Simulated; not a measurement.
**GaH₃ (triplet): inputs that go wrong**

3 inputs are run for GaH₃ (triplet) as typed; the log has to tell whether the result can be used and what must change.

Computed with an electronic-structure code, Gaussian basis. Level: the settings change from run to run.

11 further runs of the same task are left out: 7 that didn't finish, 4 set aside as unsound or not needed.

**1. The geometry**

The geometry is a PBE0/def2-TZVP stationary point (not a proven minimum) of the parent state, kept for this charge and spin. No spin-orbit coupling is included. 

4 atoms, charge 0, spin multiplicity 3.

Atoms are counted from 1 here; the program's logs count them from 0.

Bond lengths: Ga1–H3 1.532 Å, Ga1–H4 1.532 Å. Angles: H3–Ga1–H4 170.9°.

Geometry (Å):

```xyz
4
charge 0, multiplicity 3
Ga    0.0000    0.0253    0.0000
H     0.0000   -2.0473    0.0000
H     0.0000    0.1474   -1.5272
H     0.0000    0.1474    1.5272
```

**2. Try 1**

The input, in.yaml:

```yaml
crystal:
  periodic: [false, false, false]
  atoms:
    - {symbol: Ga, position_ang: [0.000000, 0.025333, 0.000000]}
    - {symbol: H, position_ang: [0.000000, -2.047258, 0.000000]}
    - {symbol: H, position_ang: [0.000000, 0.147438, -1.527170]}
    - {symbol: H, position_ang: [0.000000, 0.147438, 1.527170]}
basis:
  gaussian: {orbitals: STO-3G}
correlation: {method: fic_mrcisd_q, electrons: outside_noble_gas, active_space: {window: {electrons: 4, orbitals: 4}}}
accuracy: high
magnetization: {spin_polarized: true, initial_magnetization: 2}
```

On the command line:

```console
$ dft run in.yaml --threads 1 --pin off --events-out ev --progress --plain --max-ram 2393MiB
```

Log:

```text
Error: invalid value for `correlation.active_space`: it starts from restricted Hartree–Fock orbitals; set hamiltonian.xc: hf without magnetization.spin_polarized
```

Run time: 0.03 s. Hardware: 1 thread of Arm Neoverse V2, shared host.

Diagnosis: The run was refused. An active space is asked on unrestricted orbitals. To mend it, drop spin_polarized: true.

**3. Try 2**

The input, in.yaml:

```yaml
crystal:
  periodic: [false, false, false]
  atoms:
    - {symbol: Ga, position_ang: [0.000000, 0.025333, 0.000000]}
    - {symbol: H, position_ang: [0.000000, -2.047258, 0.000000]}
    - {symbol: H, position_ang: [0.000000, 0.147438, -1.527170]}
    - {symbol: H, position_ang: [0.000000, 0.147438, 1.527170]}
basis:
  gaussian: {orbitals: def2-TZVPP}
magnetization: {spin_polarized: false, initial_magnetization: 2}
correlation: {method: ccsdtq, electrons: all, diis_vectors: 12}
accuracy: high
scf: {lower_state_search: off}
```

Same command.

Log:

```text
Functional definition: HF
  name "HF"
  cite "Fock, Z. Phys. 61, 126 (1930) doi:10.1007/BF01340294"
  parent pbe
  exchange = exact_x
  correlation = 0
these checks for a lower state are left out or cut short: stability, starts, cluster_reference, orbital_swaps, neighbouring_geometries, increment
1399 factors; integrals over basis functions are off by at most 4.5e-9 eV
mean field evaluation 1: about -52375.9335 eV, gradient 1.0e1 eV
mean field evaluation 2: about -52375.9386 eV, gradient 1.0e1 eV
mean field evaluation 4: about -52377.0477 eV, gradient 2.6e0 eV
mean field evaluation 8: about -52377.0705 eV, gradient 7.8e-2 eV
mean field evaluation 16: about -52377.0706 eV, gradient 2.9e-8 eV
mean field -52377.07059462 eV, -1924.8218418986 hartree, gradient 2.9e-8 eV, S^2 2.000000; 0 other end points of the search recorded, 0 dependent functions left out
reference -52377.07059462 eV, -1924.8218418986 hartree; 18, 16 occupied and 72, 74 virtual orbitals, 1399 factors
Error: with its amplitudes the run needs 7303.86 GiB of memory by its plan, which may be too low or too high, and 2.33 GiB are given
refused for memory
```

Run time: 3.5 s. Hardware: 1 thread of Arm Neoverse V2, shared host.

Diagnosis: The run was refused for memory. The method is too large for the memory allowed. Fix: freeze cores, shrink the basis or take a lower level.

**4. Try 3**

The input, in.yaml:

```yaml
crystal:
  periodic: [false, false, false]
  atoms:
    - {symbol: Ga, position_ang: [0.000000, 0.025333, 0.000000]}
    - {symbol: H, position_ang: [0.000000, -2.047258, 0.000000]}
    - {symbol: H, position_ang: [0.000000, 0.147438, -1.527170]}
    - {symbol: H, position_ang: [0.000000, 0.147438, 1.527170]}
basis:
  gaussian: {orbitals: STO-3G, fitting: {mean_field: def2-universal-jkfit}}
magnetization: {spin_polarized: false, initial_magnetization: 2}
correlation: {method: fic_mrcisd_q, electrons: outside_noble_gas, active_space: {window: {electrons: 4, orbitals: 4}, states: [{multiplicity: 3, irrep: 12, weights: [1]}]}}
accuracy: high
```

Launched as before.

Log:

```text
Functional definition: HF
  name "HF"
  cite "Fock, Z. Phys. 61, 126 (1930) doi:10.1007/BF01340294"
  parent pbe
  exchange = exact_x
  correlation = 0
the irreps are read with x along [1.000, -0.000, 0.000], y along [0.000, 0.000, -1.000] and z along [0.000, 1.000, 0.000] of the geometry given
320 factors; integrals over basis functions are off by at most 1.6e-2 eV
mean field evaluation 1: about -51767.3055 eV, gradient 3.4e1 eV
mean field evaluation 2: about -51762.5784 eV, gradient 2.3e1 eV
mean field evaluation 4: about -51770.1104 eV, gradient 1.7e1 eV
mean field evaluation 8: about -51770.1102 eV, gradient 1.7e1 eV
mean field evaluation 16: about -51771.9008 eV, gradient 1.1e-2 eV
mean field evaluation 32: about -51771.9043 eV, gradient 1.3e-1 eV
mean field evaluation 64: about -51771.9007 eV, gradient 9.9e-2 eV
mean field evaluation 96: about -51771.7042 eV, gradient 1.5e0 eV
mean field evaluation 128: about -51771.9433 eV, gradient 1.6e-8 eV
mean field -51771.94334201 eV, -1902.5838255353 hartree, gradient 1.6e-8 eV, S^2 2.000000; 19 other end points of the search recorded, 0 dependent functions left out
reference -51771.94334201 eV, -1902.5838255353 hartree; 18, 16 occupied and 3, 5 virtual orbitals, 320 factors
Error: the irrep 12 is not accepted for these orbitals, which take A1, B1, B2, A2, or 1 to 4
```

Wall time 0.81 s (1 thread of Arm Neoverse V2, shared host).

**Diagnosis.** The run stopped with an error. The symmetry label isn't in the molecule's group. To mend it, name an irrep that the log lists.

**5. How the runs ended**

| try | level | ended | cause | time |
| --- | --- | --- | --- | --- |
| 1 | MRCISD+Q(4,4)/STO-3G | refused | an active space is asked on unrestricted orbitals | 0.03 s |
| 2 | CCSDTQ on ROHF/def2-TZVPP | out of memory | the method is too large for the memory allowed | 3.5 s |
| 3 | MRCISD+Q(4,4)/STO-3G | stopped by an error | the symmetry label isn't in the molecule's group | 0.81 s |

1 refused, 1 out of memory, 1 stopped by an error.
